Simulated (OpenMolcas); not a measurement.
# Os⁶⁺ among point charges: CASSCF and CASPT2 levels and susceptibility, part 2 of 2

Aim: the splitting of the states of Os⁶⁺ in the field of 5 point charges, its lowest levels with spin-orbit coupling and its magnetic susceptibility.

OpenMolcas 26.06; ANO-RCC-VDZP, DKH2, active space 2 electrons in 5 orbitals (5d), orbitals: per spin and parity. Surroundings: 5 point charges of -0.75 e arranged as a square pyramid (C4v), 1.81 Å from the ion, with the axial distance 1.665 Å. Earlier steps stand in the parts before.

**6. CASPT2: IPEA 0.25, imaginary shift 0.1 (closed shells correlated: 4f 5s 5p)**

File a.inp:

```
>>> COPY JOB001 $Project.JobIph
&CASPT2
Multistate=10 1 2 3 4 5 6 7 8 9 10
NoMult
Frozen=23
IPEA=0.25
Imaginary=0.1
MaxIter=60
WThr=0.0 0.3 0.05
PrWF=0.5
NoMix
>>> COPY JOB002 $Project.JobIph
&CASPT2
Multistate=15 1 2 3 4 5 6 7 8 9 10 11 12 13 14 15
NoMult
Frozen=23
IPEA=0.25
Imaginary=0.1
MaxIter=60
WThr=0.0 0.3 0.05
PrWF=0.5
NoMix
```

Standard output:

```text
Orbital specifications:
      -----------------------

      Symmetry species                           1
                                                 a
      Frozen orbitals                           23
      Inactive orbitals                         11
      Active orbitals                            5
      Secondary orbitals                        29
      Deleted orbitals                           0
      Number of basis functions                 68
Type of calculation                        SS-CASPT2
      Fock operator                              state-specific
      IPEA shift                                 0.25
      Real shift                                 0.00
      Imaginary shift                            0.10
      The input orbitals will be transformed to quasi-canonical
Reference energy:      -17236.4121842655
      E2 (Non-variational):      -0.6210566248
      Shift correction:          -0.0000702055
      E2 (Variational):          -0.6211268303
      Total energy:          -17237.0333110958
      Residual norm:              0.0000001044
      Reference weight:           0.94622
      Contributions to the CASPT2 correlation energy
      Active & Virtual Only:         -0.0024826728
      One Inactive Excited:          -0.0848797309
      Two Inactive Excited:          -0.5336942211
Reference energy:      -17236.4056856219
      E2 (Non-variational):      -0.6209003505
      Shift correction:          -0.0000702055
      E2 (Variational):          -0.6209705560
      Total energy:          -17237.0266561779
      Residual norm:              0.0000001019
      Reference weight:           0.94623
      Contributions to the CASPT2 correlation energy
      Active & Virtual Only:         -0.0023900652
      One Inactive Excited:          -0.0850014134
      Two Inactive Excited:          -0.5335088719
::    CASPT2 Root  1     Total energy: -17237.03331110
::    CASPT2 Root  2     Total energy: -17237.02665618
::    CASPT2 Root  3     Total energy: -17237.02665618
::    CASPT2 Root  4     Total energy: -17237.01310592
::    CASPT2 Root  5     Total energy: -17237.01041711
::    CASPT2 Root  6     Total energy: -17237.01041708
::    CASPT2 Root  7     Total energy: -17236.99018573
::    CASPT2 Root  8     Total energy: -17236.96474333
::    CASPT2 Root  9     Total energy: -17236.96474333
::    CASPT2 Root 10     Total energy: -17236.94103222
Orbital specifications:
      -----------------------

      Symmetry species                           1
                                                 a
      Frozen orbitals                           23
      Inactive orbitals                         11
      Active orbitals                            5
      Secondary orbitals                        29
      Deleted orbitals                           0
      Number of basis functions                 68
Type of calculation                        SS-CASPT2
      Fock operator                              state-specific
      IPEA shift                                 0.25
      Real shift                                 0.00
      Imaginary shift                            0.10
      The input orbitals will be transformed to quasi-canonical
Reference energy:      -17236.3532358737
      E2 (Non-variational):      -0.6285979912
      Shift correction:          -0.0000934674
      E2 (Variational):          -0.6286914586
      Total energy:          -17236.9819273322
      Residual norm:              0.0000003815
      Reference weight:           0.94338
      Contributions to the CASPT2 correlation energy
      Active & Virtual Only:         -0.0071779626
      One Inactive Excited:          -0.0834107646
      Two Inactive Excited:          -0.5380092639
Reference energy:      -17236.3499004310
      E2 (Non-variational):      -0.6272618395
      Shift correction:          -0.0000822377
      E2 (Variational):          -0.6273440772
      Total energy:          -17236.9772445083
      Residual norm:              0.0000002828
      Reference weight:           0.94428
      Contributions to the CASPT2 correlation energy
      Active & Virtual Only:         -0.0063431167
      One Inactive Excited:          -0.0838008289
      Two Inactive Excited:          -0.5371178939
::    CASPT2 Root  1     Total energy: -17236.98192733
::    CASPT2 Root  2     Total energy: -17236.97724451
::    CASPT2 Root  3     Total energy: -17236.97188902
::    CASPT2 Root  4     Total energy: -17236.97188902
::    CASPT2 Root  5     Total energy: -17236.96503714
::    CASPT2 Root  6     Total energy: -17236.94644974
::    CASPT2 Root  7     Total energy: -17236.94644975
::    CASPT2 Root  8     Total energy: -17236.94444953
::    CASPT2 Root  9     Total energy: -17236.94161076
::    CASPT2 Root 10     Total energy: -17236.93069919
::    CASPT2 Root 11     Total energy: -17236.93069918
::    CASPT2 Root 12     Total energy: -17236.92390265
::    CASPT2 Root 13     Total energy: -17236.91104464
::    CASPT2 Root 14     Total energy: -17236.90934861
::    CASPT2 Root 15     Total energy: -17236.81322453
```

Time for this run: 14 s (1 thread, shared host).

SS-CASPT2: lowest energy less the reference's lowest, -0.6211 hartree; reference weights 0.941 to 0.946.

States without spin-orbit coupling:

| state | degeneracy | E (cm-1) | free-ion L (%) |
| --- | --- | --- | --- |
| triplet | 1 | 0 | F (96) |
| triplet | 2 | 1461 | F (100) |
| triplet | 1 | 4435 | F (100) |
| triplet | 2 | 5025 | F (97) |
| triplet | 1 | 9465 | F (100) |
| singlet | 1 | 11277 | D (88) |
| singlet | 1 | 12305 | D (73) |
| singlet | 2 | 13481 | D (91) |
| singlet | 1 | 14984 | D (76) |
| triplet | 2 | 15049 | P (97) |
| singlet | 2 | 19064 | G (100) |
| singlet | 1 | 19503 | G (88) |
| singlet | 1 | 20126 | G (86) |
| triplet | 1 | 20253 | P (96) |
| singlet | 2 | 22521 | G (91) |
| singlet | 1 | 24012 | G (73) |
| singlet | 1 | 26834 | G (100) |
| singlet | 1 | 27207 | G (87) |
| singlet | 1 | 48303 | S (95) |

With spin-orbit coupling:

```tsv
E (cm-1)	Degeneracy	2S+1	g
0	1	3	
1000	1	3	
1210	2	3	0.00 0.00 1.89
2130	1	3	
11640	1	3	
11760	2	3	0.00 0.00 0.90
12590	1	3	
13740	2	3	0.00 0.00 4.89
13880	1	3	
16950	1	3	
18950	1	3	
19450	2	3	0.00 0.00 1.31
19700	1	3	
21370	1	3	
21440	1	3	
22270	1	3	
22320	2	3	0.00 0.00 1.28
22470	1	3	
23730	2	3	0.00 0.00 5.93
23760	1	3	
24060	1	3	
24700	1	3	
27460	2	3	0.00 0.00 2.76
32940	1	1
```

Powder χT (cm³ K/mol): 0.00 at 2 K, 0.00 at 5 K, 0.00 at 10 K, 0.01 at 20 K, 0.02 at 50 K, 0.03 at 100 K, 0.05 at 150 K, 0.07 at 200 K, 0.08 at 250 K, 0.10 at 300 K.

**7. The methods side by side**

A. CASSCF
B. SS-CASPT2, IPEA 0.25, imaginary shift 0.1 (closed shells correlated: 4f 5s 5p)

| method | ground state | first state of that spin (cm-1) | first gap with spin-orbit (cm-1) | χT at 300 K |
| --- | --- | --- | --- | --- |
| A | triplet | triplet 1426 | 983.8 | 0.10 |
| B | triplet | triplet 1461 | 995.3 | 0.10 |

**8. Results**

The summary covers parts 1 to 2.

```
                                            quantity                                                                           value
                                              method  SS-CASPT2, IPEA 0.25, imaginary shift 0.1 (closed shells correlated: 4f 5s 5p)
                              spin-free ground state                                             triplet, 1-fold in its orbital part
first state of the same spin within the active space                                                            triplet at 1460 cm⁻¹
                                        lowest level                                                                          1-fold
                                          next level                                                                      995.3 cm⁻¹
                                         χT at 300 K                                                                  0.10 cm³ K/mol
                           effective moment at 300 K                                                                         0.89 μB
```

Cost by method:

| method | time of its own steps | time with the reference |
| --- | --- | --- |
| A. CASSCF | 14 s | 14 s |
| B. SS-CASPT2, IPEA 0.25, imaginary shift 0.1, +4f 5s 5p | 14 s | 28 s |

Times are of one thread on a shared host.

**Reading.** The spin-free ground state (triplet) comes to 96 % from free-ion F terms and keeps the highest spin of the shell. χT at 300 K is 0.10, against 1.00 cm³ K/mol for the spin alone, so spin-orbit coupling lowers it. The field of point charges can differ much from that of real complexes. This is an electrostatic model: the charges have no orbitals.

Two timed runs behind this took 14 s of wall time each, on one thread (processor not recorded). Launch command: `OMP_NUM_THREADS=1 MOLCAS_MEM=1689 MOLCAS_PROJECT=a pymolcas a.inp > a.log`.
